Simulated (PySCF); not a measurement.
# Dimethyldichlorosilane (C₂H₆Cl₂Si): NMR shifts, electronic excitations and K edges in gas and solvents

Aim: compute the NMR shifts, electronic excitations and K edges of Dimethyldichlorosilane (C₂H₆Cl₂Si) (`C[Si](C)(Cl)Cl`), and see what a dielectric continuum does where one was used.

Computed with PySCF 2.14.0, with density-fitted response routines of our own, on a single molecule, in the gas phase or a continuum. Atoms are numbered from 0 throughout.

**What was measured.**

From U. Herzog, Habilitationsschrift, TU Bergakademie Freiberg, 2002/2003, for a solution: 29Si shift of Si1 against TMS 32 ppm.

The results are compared with them further down.

### 1 Starting geometry

11 atoms, charge 0, multiplicity 1; geometry from: GFN2-xTB.

Bonds of the start (Å): C0–Si1 1.90, Si1–C2 1.90, Si1–Cl3 2.03, Si1–Cl4 2.03, C0–H5 1.09, C0–H6 1.09, C0–H7 1.09, C2–H8 1.09, C2–H9 1.09, C2–H10 1.09.

### 2 Optimising the geometry at PBE0-D3(BJ)/def2-SVP

Job settings and geometry (Å):

```
{"job": {"xc": "PBE0", "basis": "def2-SVP", "d3": "d3bj", "grid": 1, "kind": "geom"}, "charge": 0, "multiplicity": 1}
C      1.471910    -0.566539    -0.397398
Si     0.045554     0.660829    -0.124402
C     -1.523220    -0.189993     0.532108
Cl     0.637802     2.078368     1.207934
Cl    -0.384949     1.578378    -1.886385
H      1.199857    -1.332943    -1.116897
H      2.359329    -0.064090    -0.773584
H      1.745219    -1.064628     0.527945
H     -2.326519     0.526374     0.684120
H     -1.883063    -0.943171    -0.162491
H     -1.336496    -0.679915     1.483087
```

Command:

```console
$ OMP_NUM_THREADS=1 python probes_run.py task.json out
```

The driver reads the jobs from task.json and runs them one after another.

What it wrote:

```text
step   0  E = -1288.89956253  max force = 0.034689
step   1  E = -1288.89394289  max force = 0.037210
step   2  E = -1288.90045339  max force = 0.020418
step   3  E = -1288.90290741  max force = 0.003469
step   4  E = -1288.90299151  max force = 0.001305
step   5  E = -1288.90301967  max force = 0.000369
step   6  E = -1288.90302175  max force = 0.000120
optimisation converged
```

Wall time 33 s (1 thread of Arm Neoverse V1, shared host); peak memory 0.47 GiB.

Step by step: (the energy doesn't fall at every step)

```
step  energy from step 0 (eV)  largest force component (eV/Å)
   0                   0.0000                          1.7838
   1                   0.1529                          1.9134
   2                  -0.0242                          1.0499
   3                  -0.0910                          0.1784
   4                  -0.0933                          0.0671
   5                  -0.0941                          0.0190
   6                  -0.0941                          0.0062
```

Close pairs (by a distance rule), those that changed most:

```
   bond  before (Å)  after (Å)  change (Å)
 C0–Si1       1.901      1.857      -0.044
 Si1–C2       1.902      1.857      -0.044
Si1–Cl4       2.033      2.073      +0.040
Si1–Cl3       2.034      2.073      +0.040
  C0–H5       1.086      1.101      +0.015
  C0–H7       1.086      1.101      +0.015
  C2–H9       1.086      1.101      +0.015
 C2–H10       1.086      1.101      +0.015
```

The final coordinates are the input of the step that follows.

```
                         at the end point                value
  point group (found at 0.08 Å tolerance)                  C2v
rotational constants (GHz, main isotopes)  2.549, 1.806, 1.597
                        dipole moment (D)                 2.49
```

### 3 Shielding tensors: PBE0/pcSseg-1 in chloroform

Job settings and geometry (Å):

```
{"job": {"kind": "nmr", "xc": "PBE0", "basis": "pcSseg-1", "solvent": "chloroform", "pop": true}, "charge": 0, "multiplicity": 1}
C      0.592223    -1.492100     0.000263
Si     0.479520     0.349305    -0.214359
C     -1.167878     1.075258     0.243138
Cl     1.947766     1.241901     0.946081
Cl     0.880250     0.808397    -2.195561
H     -0.158544    -1.996368    -0.627707
H      1.589400    -1.853448    -0.290463
H      0.413809    -1.766571     1.051456
H     -1.170781     2.162807     0.079231
H     -1.964475     0.628445    -0.371704
H     -1.389395     0.881976     1.304079
```

With the program's defaults for keys left out, this is: GIAO PBE0/pcSseg-1 NMR shielding, non-relativistic, IEF-PCM chloroform.

What it wrote:

```text
coarse grid: 10768 points
cycle   1  E = -1289.1922182342  dE =  2.605e-01  |g| = 4.686e-01  |ddm| = 2.894e+00
cycle   2  E = -1289.1905717981  dE =  1.646e-03  |g| = 4.885e-01  |ddm| = 8.799e-01
cycle   3  E = -1289.2483514117  dE = -5.778e-02  |g| = 2.318e-02  |ddm| = 4.529e-01
cycle   4  E = -1289.2484702317  dE = -1.188e-04  |g| = 1.120e-02  |ddm| = 3.785e-02
cycle   5  E = -1289.2484986990  dE = -2.847e-05  |g| = 9.965e-04  |ddm| = 1.307e-02
cycle   6  E = -1289.2484988713  dE = -1.723e-07  |g| = 8.056e-05  |ddm| = 1.089e-03
final grid: 90072 points
cycle   7  E = -1289.2748003664  dE = -2.606e-05  |g| = 6.682e-03  |ddm| = 1.611e-02
cycle   8  E = -1289.2747984803  dE =  1.886e-06  |g| = 6.756e-03  |ddm| = 9.798e-03
cycle   9  E = -1289.2748096902  dE = -1.121e-05  |g| = 6.904e-04  |ddm| = 5.344e-03
cycle  10  E = -1289.2748097719  dE = -8.162e-08  |g| = 1.256e-04  |ddm| = 7.147e-04
cycle  11  E = -1289.2748097755  dE = -3.630e-09  |g| = 2.877e-05  |ddm| = 1.658e-04
cycle  12  E = -1289.2748097757  dE = -1.774e-10  |g| = 7.117e-06  |ddm| = 3.857e-05
converged SCF energy = -1289.2748097757

GIAO shielding tensors (ppm)
atom      isotropic    diamagn.    paramagn.     s11        s22        s33       span
  0 C      176.810     255.734     -78.924    166.036    174.044    190.350     24.314
  1 Si     295.344     877.395    -582.051    278.931    282.677    324.424     45.493
  2 C      176.871     255.727     -78.856    166.090    174.110    190.413     24.323
  3 Cl     872.806    1148.629    -275.823    761.804    867.436    989.179    227.375
  4 Cl     872.760    1148.629    -275.869    762.507    866.968    988.807    226.300
  5 H       30.562      30.303       0.259     26.297     28.018     37.372     11.075
  6 H       30.382      28.879       1.503     26.371     28.203     36.571     10.200
  7 H       30.560      30.306       0.253     26.295     28.010     37.374     11.080
  8 H       30.376      28.862       1.515     26.360     28.184     36.585     10.225
  9 H       30.560      30.309       0.251     26.299     28.016     37.366     11.067
 10 H       30.561      30.290       0.271     26.283     28.021     37.380     11.096
```

It took 12 s on 1 thread of Arm Neoverse V1, shared host; peak memory 0.79 GiB.

Shifts follow as δ = σ(reference) − σ, with reference shieldings (ppm) from runs at the same level and on the same kind of geometry: 1H TMS 31.25, 13C TMS 185.2, 29Si TMS 351.9. The references are single molecules in the same continuum. Atoms listed in one row are averaged.

```
                  atoms                               environment  σ (ppm)  δ (ppm)  measured
                 C0, C2                methyl carbon bonded to Si    176.8      8.3         –
H5, H6, H7, H8, H9, H10  hydrogen on a methyl carbon bonded to Si    30.50     0.75         –
                    Si1               silicon bonded to 2 C, 2 Cl    295.3     56.5      32.0
               Cl3, Cl4                     chlorine bonded to Si      873        –         –
```

Measured values: solution; U. Herzog, Habilitationsschrift, TU Bergakademie Freiberg, 2002/2003, against TMS.

Charges from the same density, by scheme (e):

```
   atoms  Mulliken    IAO  Hirshfeld  ESP fit
  C0, C2     -0.62  -0.74      -0.21    -0.69
     Si1      0.93   1.12       0.41     0.68
Cl3, Cl4     -0.35  -0.34      -0.16    -0.25
```

Mayer bond orders: C0–Si1 1.01, Si1–C2 1.01, Si1–Cl3 0.95, Si1–Cl4 0.95.

### 4 Nuclear shieldings: PBE0/pcSseg-1 in methanol

The job, as its differences from that of step 3:

```diff
@@ -1,2 +1,2 @@
-{"job": {"kind": "nmr", "xc": "PBE0", "basis": "pcSseg-1", "solvent": "chloroform", "pop": true}, "charge": 0, "multiplicity": 1}
+{"job": {"kind": "nmr", "xc": "PBE0", "basis": "pcSseg-1", "solvent": "methanol", "pop": false}, "charge": 0, "multiplicity": 1}
 C      0.592223    -1.492100     0.000263
```

With the program's defaults for keys left out, this is: GIAO PBE0/pcSseg-1 NMR shielding, non-relativistic, IEF-PCM methanol.

What it wrote:

```text
coarse grid: 10768 points
cycle   1  E = -1289.1942576285  dE =  2.585e-01  |g| = 4.671e-01  |ddm| = 2.894e+00
cycle   2  E = -1289.1932264947  dE =  1.031e-03  |g| = 4.838e-01  |ddm| = 8.693e-01
cycle   3  E = -1289.2498522292  dE = -5.663e-02  |g| = 2.221e-02  |ddm| = 4.433e-01
cycle   4  E = -1289.2499591196  dE = -1.069e-04  |g| = 1.149e-02  |ddm| = 3.721e-02
cycle   5  E = -1289.2499875475  dE = -2.843e-05  |g| = 1.282e-03  |ddm| = 1.290e-02
cycle   6  E = -1289.2499877550  dE = -2.074e-07  |g| = 6.499e-04  |ddm| = 1.875e-03
final grid: 90072 points
cycle   7  E = -1289.2762899436  dE = -2.647e-05  |g| = 6.386e-03  |ddm| = 1.601e-02
cycle   8  E = -1289.2762887215  dE =  1.222e-06  |g| = 6.247e-03  |ddm| = 9.070e-03
cycle   9  E = -1289.2762980869  dE = -9.365e-06  |g| = 6.628e-04  |ddm| = 4.883e-03
cycle  10  E = -1289.2762981643  dE = -7.739e-08  |g| = 1.164e-04  |ddm| = 6.451e-04
cycle  11  E = -1289.2762981674  dE = -3.063e-09  |g| = 2.750e-05  |ddm| = 1.525e-04
cycle  12  E = -1289.2762981676  dE = -1.673e-10  |g| = 6.687e-06  |ddm| = 3.692e-05
converged SCF energy = -1289.2762981676

GIAO shielding tensors (ppm)
atom      isotropic    diamagn.    paramagn.     s11        s22        s33       span
  0 C      176.912     255.754     -78.842    165.966    174.118    190.652     24.686
  1 Si     294.201     877.437    -583.236    275.606    280.028    326.969     51.363
  2 C      176.972     255.746     -78.773    166.018    174.181    190.718     24.700
  3 Cl     875.494    1148.703    -273.209    764.369    870.409    991.705    227.335
  4 Cl     875.443    1148.703    -273.260    765.048    869.941    991.339    226.290
  5 H       30.477      30.224       0.253     26.180     27.917     37.335     11.155
  6 H       30.388      28.850       1.538     26.367     28.204     36.592     10.226
  7 H       30.477      30.230       0.247     26.180     27.911     37.338     11.158
  8 H       30.381      28.831       1.550     26.355     28.183     36.606     10.252
  9 H       30.475      30.230       0.245     26.181     27.915     37.328     11.147
 10 H       30.477      30.213       0.265     26.168     27.921     37.343     11.175
```

Wall time 10 s (1 thread of Arm Neoverse V1, shared host); peak memory 0.8 GiB.

In short: σ C0 176.9, Si1 294.2, Cl3 875, H5 30.45 ppm (means over like atoms).

### 5 Nuclear shieldings: WP04/pcSseg-1 in chloroform

The job, as its differences from that of step 4:

```diff
@@ -1,2 +1,2 @@
-{"job": {"kind": "nmr", "xc": "PBE0", "basis": "pcSseg-1", "solvent": "methanol", "pop": false}, "charge": 0, "multiplicity": 1}
+{"job": {"kind": "nmr", "xc": "WP04", "basis": "pcSseg-1", "solvent": "chloroform", "pop": false}, "charge": 0, "multiplicity": 1}
 C      0.592223    -1.492100     0.000263
```

With the program's defaults for keys left out, this is: GIAO WP04/pcSseg-1 NMR shielding, non-relativistic, IEF-PCM chloroform.

What it wrote:

```text
coarse grid: 10768 points
cycle   1  E = -1303.3936307712  dE =  2.257e-01  |g| = 7.969e-01  |ddm| = 2.999e+00
cycle   2  E = -1303.3545040027  dE =  3.913e-02  |g| = 8.701e-01  |ddm| = 1.493e+00
cycle   3  E = -1303.5363082431  dE = -1.818e-01  |g| = 7.084e-02  |ddm| = 8.230e-01
cycle   4  E = -1303.5372943109  dE = -9.861e-04  |g| = 1.379e-02  |ddm| = 8.344e-02
cycle   5  E = -1303.5373378500  dE = -4.354e-05  |g| = 2.447e-03  |ddm| = 1.704e-02
cycle   6  E = -1303.5373389353  dE = -1.085e-06  |g| = 3.012e-04  |ddm| = 1.967e-03
final grid: 90072 points
cycle   7  E = -1303.5662652036  dE = -2.782e-05  |g| = 6.665e-03  |ddm| = 1.882e-02
cycle   8  E = -1303.5662567795  dE =  8.424e-06  |g| = 8.658e-03  |ddm| = 1.207e-02
cycle   9  E = -1303.5662762555  dE = -1.948e-05  |g| = 4.494e-04  |ddm| = 7.237e-03
cycle  10  E = -1303.5662762818  dE = -2.633e-08  |g| = 1.236e-04  |ddm| = 4.975e-04
cycle  11  E = -1303.5662762853  dE = -3.456e-09  |g| = 4.082e-05  |ddm| = 1.738e-04
cycle  12  E = -1303.5662762856  dE = -3.611e-10  |g| = 4.902e-06  |ddm| = 4.508e-05
converged SCF energy = -1303.5662762856

GIAO shielding tensors (ppm)
atom      isotropic    diamagn.    paramagn.     s11        s22        s33       span
  0 C      165.047     255.927     -90.880    155.098    162.195    177.848     22.749
  1 Si     287.175     880.316    -593.142    269.772    276.406    315.345     45.573
  2 C      165.091     255.919     -90.827    155.137    162.231    177.906     22.769
  3 Cl     871.970    1152.954    -280.984    752.485    850.300   1013.126    260.640
  4 Cl     871.988    1152.952    -280.965    753.187    849.960   1012.816    259.629
  5 H       30.833      30.993      -0.160     26.879     28.522     37.097     10.218
  6 H       30.660      29.142       1.518     26.952     28.710     36.318      9.365
  7 H       30.831      30.999      -0.168     26.877     28.516     37.099     10.222
  8 H       30.655      29.125       1.530     26.944     28.693     36.329      9.386
  9 H       30.831      31.002      -0.171     26.882     28.519     37.092     10.210
 10 H       30.831      30.980      -0.149     26.865     28.526     37.102     10.236
```

Wall time 10 s (1 thread of Arm Neoverse V1, shared host); peak memory 0.8 GiB.

In short: σ C0 165.1, Si1 287.2, Cl3 872, H5 30.77 ppm (means over like atoms).

### 6 Nuclear shieldings: wB97X-D/pcSseg-1 in chloroform

The job, as its differences from that of step 5:

```diff
@@ -1,2 +1,2 @@
-{"job": {"kind": "nmr", "xc": "WP04", "basis": "pcSseg-1", "solvent": "chloroform", "pop": false}, "charge": 0, "multiplicity": 1}
+{"job": {"kind": "nmr", "xc": "wB97X-D", "basis": "pcSseg-1", "solvent": "chloroform", "pop": false}, "charge": 0, "multiplicity": 1}
 C      0.592223    -1.492100     0.000263
```

Level: GIAO wB97X-D/pcSseg-1 NMR shielding, non-relativistic, IEF-PCM chloroform.

What it wrote:

```text
coarse grid: 10768 points
cycle   1  E = -1289.6806735926  dE =  3.287e-01  |g| = 4.027e-01  |ddm| = 2.820e+00
cycle   2  E = -1289.7073109455  dE = -2.664e-02  |g| = 3.023e-01  |ddm| = 7.626e-01
cycle   3  E = -1289.7274965185  dE = -2.019e-02  |g| = 1.827e-02  |ddm| = 3.004e-01
cycle   4  E = -1289.7276023042  dE = -1.058e-04  |g| = 5.816e-03  |ddm| = 3.437e-02
cycle   5  E = -1289.7276137579  dE = -1.145e-05  |g| = 2.414e-03  |ddm| = 1.106e-02
cycle   6  E = -1289.7276155430  dE = -1.785e-06  |g| = 4.646e-04  |ddm| = 3.209e-03
final grid: 90072 points
cycle   7  E = -1289.7677092856  dE = -1.466e-04  |g| = 6.208e-03  |ddm| = 3.422e-02
cycle   8  E = -1289.7677144665  dE = -5.181e-06  |g| = 4.785e-03  |ddm| = 1.163e-02
cycle   9  E = -1289.7677192034  dE = -4.737e-06  |g| = 3.662e-04  |ddm| = 4.199e-03
cycle  10  E = -1289.7677192452  dE = -4.175e-08  |g| = 1.584e-04  |ddm| = 6.380e-04
cycle  11  E = -1289.7677192525  dE = -7.357e-09  |g| = 3.669e-05  |ddm| = 2.316e-04
cycle  12  E = -1289.7677192532  dE = -6.410e-10  |g| = 5.412e-06  |ddm| = 8.831e-05
converged SCF energy = -1289.7677192532

GIAO shielding tensors (ppm)
atom      isotropic    diamagn.    paramagn.     s11        s22        s33       span
  0 C      177.000     256.203     -79.203    166.536    174.442    190.021     23.485
  1 Si     296.077     877.498    -581.421    278.815    282.563    326.851     48.036
  2 C      177.064     256.196     -79.132    166.600    174.509    190.084     23.484
  3 Cl     876.081    1148.876    -272.795    764.322    868.159    995.763    231.441
  4 Cl     876.021    1148.875    -272.854    764.953    867.681    995.429    230.476
  5 H       30.684      30.540       0.144     26.427     28.148     37.477     11.050
  6 H       30.507      29.023       1.484     26.489     28.344     36.687     10.198
  7 H       30.681      30.543       0.138     26.424     28.140     37.479     11.055
  8 H       30.501      29.005       1.496     26.478     28.324     36.702     10.223
  9 H       30.682      30.546       0.135     26.429     28.146     37.471     11.042
 10 H       30.682      30.526       0.156     26.412     28.150     37.484     11.072
```

It took 13 s on 1 thread of Arm Neoverse V1, shared host; peak memory 0.79 GiB.

Key values: σ C0 177.0, Si1 296.1, Cl3 876, H5 30.62 ppm (means over like atoms).

### 7 Excited states and response: PBE0/def2-SVPD

The job, as its differences from that of step 6:

```diff
@@ -1,2 +1,2 @@
-{"job": {"kind": "nmr", "xc": "wB97X-D", "basis": "pcSseg-1", "solvent": "chloroform", "pop": false}, "charge": 0, "multiplicity": 1}
+{"job": {"kind": "uv", "xc": "PBE0", "basis": "def2-SVPD", "dynamic": true, "nstates": 6, "ntriplets": 0}, "charge": 0, "multiplicity": 1}
 C      0.592223    -1.492100     0.000263
```

With the program's defaults for keys left out, this is: TDDFT PBE0/def2-SVPD, vertical, gas phase, core orbitals frozen in the response.

What it wrote:

```text
coarse grid: 10768 points
cycle   1  E = -1288.7250754690  dE =  2.243e-01  |g| = 4.389e-01  |ddm| = 4.111e+00
cycle   2  E = -1288.7228442377  dE =  2.231e-03  |g| = 4.517e-01  |ddm| = 1.245e+00
cycle   3  E = -1288.7767644718  dE = -5.392e-02  |g| = 3.226e-02  |ddm| = 6.453e-01
cycle   4  E = -1288.7770311424  dE = -2.667e-04  |g| = 1.278e-02  |ddm| = 8.143e-02
cycle   5  E = -1288.7770776927  dE = -4.655e-05  |g| = 3.281e-03  |ddm| = 2.597e-02
cycle   6  E = -1288.7770807291  dE = -3.036e-06  |g| = 5.687e-04  |ddm| = 5.305e-03
final grid: 90072 points
cycle   7  E = -1288.9137541088  dE = -1.719e-05  |g| = 6.339e-03  |ddm| = 4.951e-02
cycle   8  E = -1288.9137509942  dE =  3.115e-06  |g| = 7.213e-03  |ddm| = 1.427e-02
cycle   9  E = -1288.9137646088  dE = -1.361e-05  |g| = 4.572e-04  |ddm| = 7.600e-03
cycle  10  E = -1288.9137646666  dE = -5.787e-08  |g| = 6.543e-05  |ddm| = 8.043e-04
cycle  11  E = -1288.9137646675  dE = -9.061e-10  |g| = 3.731e-05  |ddm| = 1.911e-04
cycle  12  E = -1288.9137646680  dE = -4.229e-10  |g| = 2.800e-06  |ddm| = 7.407e-05
converged SCF energy = -1288.9137646680

Static polarisability (au): isotropic 77.002, principal 74.417 76.476 80.112

Singlet excitations
state   eV       nm        f      main configurations
  1   7.7542    159.9   0.06795   H->L 0.66, H->L+1 0.32
  2   8.0309    154.4   0.05943   H->L+1 0.66, H->L 0.33
  3   8.0389    154.2   0.05866   H-1->L 0.74, H-1->L+1 0.19
  4   8.1289    152.5   0.00001   H->L+2 0.59, H-2->L 0.28, H-2->L+1 0.11
  5   8.3370    148.7   0.00000   H->L+2 0.36, H-2->L 0.32, H-2->L+1 0.28
  6   8.4552    146.6   0.00021   H-1->L+1 0.71, H-1->L 0.22
```

Run time: 17 s. Hardware: 1 thread of Arm Neoverse V1, shared host; peak memory 0.72 GiB.

Frontier orbitals and where they lie:

```
orbital     eV                         atoms
 HOMO−3  -9.46  Cl4 36 %, Cl3 36 %, Si1 12 %
 HOMO−2  -9.32   Cl3 44 %, Cl4 44 %, Si1 5 %
 HOMO−1  -9.02            Cl3 48 %, Cl4 48 %
   HOMO  -8.72   Cl3 25 %, Cl4 25 %, C0 15 %
   LUMO   0.22  Si1 22 %, Cl3 16 %, Cl4 16 %
 LUMO+1   0.63  Si1 22 %, Cl4 21 %, Cl3 21 %
 LUMO+2   0.91  Si1 26 %, Cl4 23 %, Cl3 23 %
```

With each of the 6 states as a Gaussian band of 0.4 eV half-width at 1/e, the curve within the window shown has maxima at 156 nm (ε 6,700) L/(mol cm). Beyond the last state computed it falls off for lack of states. The curve at chosen wavelengths:

```json
{"nm": "142", "ε (L/mol/cm)": "197"}
{"nm": "143", "ε (L/mol/cm)": "334"}
{"nm": "144", "ε (L/mol/cm)": "539"}
{"nm": "146", "ε (L/mol/cm)": "1217"}
{"nm": "147", "ε (L/mol/cm)": "1708"}
{"nm": "148", "ε (L/mol/cm)": "2297"}
{"nm": "149", "ε (L/mol/cm)": "2967"}
{"nm": "151", "ε (L/mol/cm)": "4417"}
{"nm": "152", "ε (L/mol/cm)": "5111"}
{"nm": "153", "ε (L/mol/cm)": "5723"}
{"nm": "154", "ε (L/mol/cm)": "6213"}
{"nm": "156", "ε (L/mol/cm)": "6720"}
{"nm": "157", "ε (L/mol/cm)": "6716"}
{"nm": "158", "ε (L/mol/cm)": "6548"}
{"nm": "159", "ε (L/mol/cm)": "6238"}
{"nm": "161", "ε (L/mol/cm)": "5299"}
{"nm": "162", "ε (L/mol/cm)": "4734"}
{"nm": "163", "ε (L/mol/cm)": "4147"}
{"nm": "164", "ε (L/mol/cm)": "3563"}
{"nm": "166", "ε (L/mol/cm)": "2487"}
{"nm": "167", "ε (L/mol/cm)": "2023"}
{"nm": "168", "ε (L/mol/cm)": "1616"}
{"nm": "169", "ε (L/mol/cm)": "1269"}
{"nm": "171", "ε (L/mol/cm)": "744"}
{"nm": "172", "ε (L/mol/cm)": "556"}
{"nm": "173", "ε (L/mol/cm)": "409"}
```

Further results of this job:

```
           property  computed
  dipole moment (D)      2.60
polarisability (Å³)     11.41
 HOMO–LUMO gap (eV)      8.94
      −ε(HOMO) (eV)      8.72
C6 with itself (au)      2380
```

### 8 Ultraviolet spectrum: PBE0/def2-SVPD in chloroform

The job, as its differences from that of step 7:

```diff
@@ -1,2 +1,2 @@
-{"job": {"kind": "uv", "xc": "PBE0", "basis": "def2-SVPD", "dynamic": true, "nstates": 6, "ntriplets": 0}, "charge": 0, "multiplicity": 1}
+{"job": {"kind": "uv", "xc": "PBE0", "basis": "def2-SVPD", "solvent": "chloroform", "nstates": 6, "ntriplets": 0}, "charge": 0, "multiplicity": 1}
 C      0.592223    -1.492100     0.000263
```

Level: TDDFT PBE0/def2-SVPD, vertical, IEF-PCM chloroform (non-equilibrium linear response), core orbitals frozen in the response.

What it wrote:

```text
coarse grid: 10768 points
cycle   1  E = -1288.7308352409  dE =  2.189e-01  |g| = 4.344e-01  |ddm| = 4.109e+00
cycle   2  E = -1288.7299438859  dE =  8.914e-04  |g| = 4.388e-01  |ddm| = 1.254e+00
cycle   3  E = -1288.7807900254  dE = -5.085e-02  |g| = 2.605e-02  |ddm| = 6.313e-01
cycle   4  E = -1288.7809665244  dE = -1.765e-04  |g| = 9.757e-03  |ddm| = 7.128e-02
cycle   5  E = -1288.7809935472  dE = -2.702e-05  |g| = 6.938e-04  |ddm| = 2.063e-02
cycle   6  E = -1288.7809936187  dE = -7.155e-08  |g| = 5.217e-04  |ddm| = 2.162e-03
final grid: 90072 points
cycle   7  E = -1288.9176689345  dE = -1.757e-05  |g| = 6.316e-03  |ddm| = 4.919e-02
cycle   8  E = -1288.9176663359  dE =  2.599e-06  |g| = 7.066e-03  |ddm| = 1.450e-02
cycle   9  E = -1288.9176793868  dE = -1.305e-05  |g| = 3.938e-04  |ddm| = 7.565e-03
cycle  10  E = -1288.9176794278  dE = -4.094e-08  |g| = 5.271e-05  |ddm| = 7.268e-04
cycle  11  E = -1288.9176794283  dE = -5.875e-10  |g| = 2.928e-05  |ddm| = 1.628e-04
converged SCF energy = -1288.9176794283

Static polarisability (au): isotropic 95.248, principal 91.735 94.707 99.301

Singlet excitations
state   eV       nm        f      main configurations
  1   7.6772    161.5   0.07709   H->L 0.81, H->L+1 0.16
  2   8.1063    152.9   0.08899   H-1->L 0.84, H-1->L+1 0.09
  3   8.1318    152.5   0.09090   H->L+1 0.77, H->L 0.15
  4   8.1365    152.4   0.00718   H->L+2 0.66, H-2->L 0.22
  5   8.3711    148.1   0.00000   H-2->L 0.56, H->L+2 0.24, H-2->L+1 0.16
  6   8.4854    146.1   0.15885   H-3->L 0.78, H-3->L+1 0.10, H-1->L+2 0.09
```

Wall time 14 s (1 thread of Arm Neoverse V1, shared host); peak memory 0.8 GiB.

This run: HOMO -8.64 eV, LUMO 0.28 eV; lowest singlet 7.68 eV.

(Continued in part 2 of 2.)
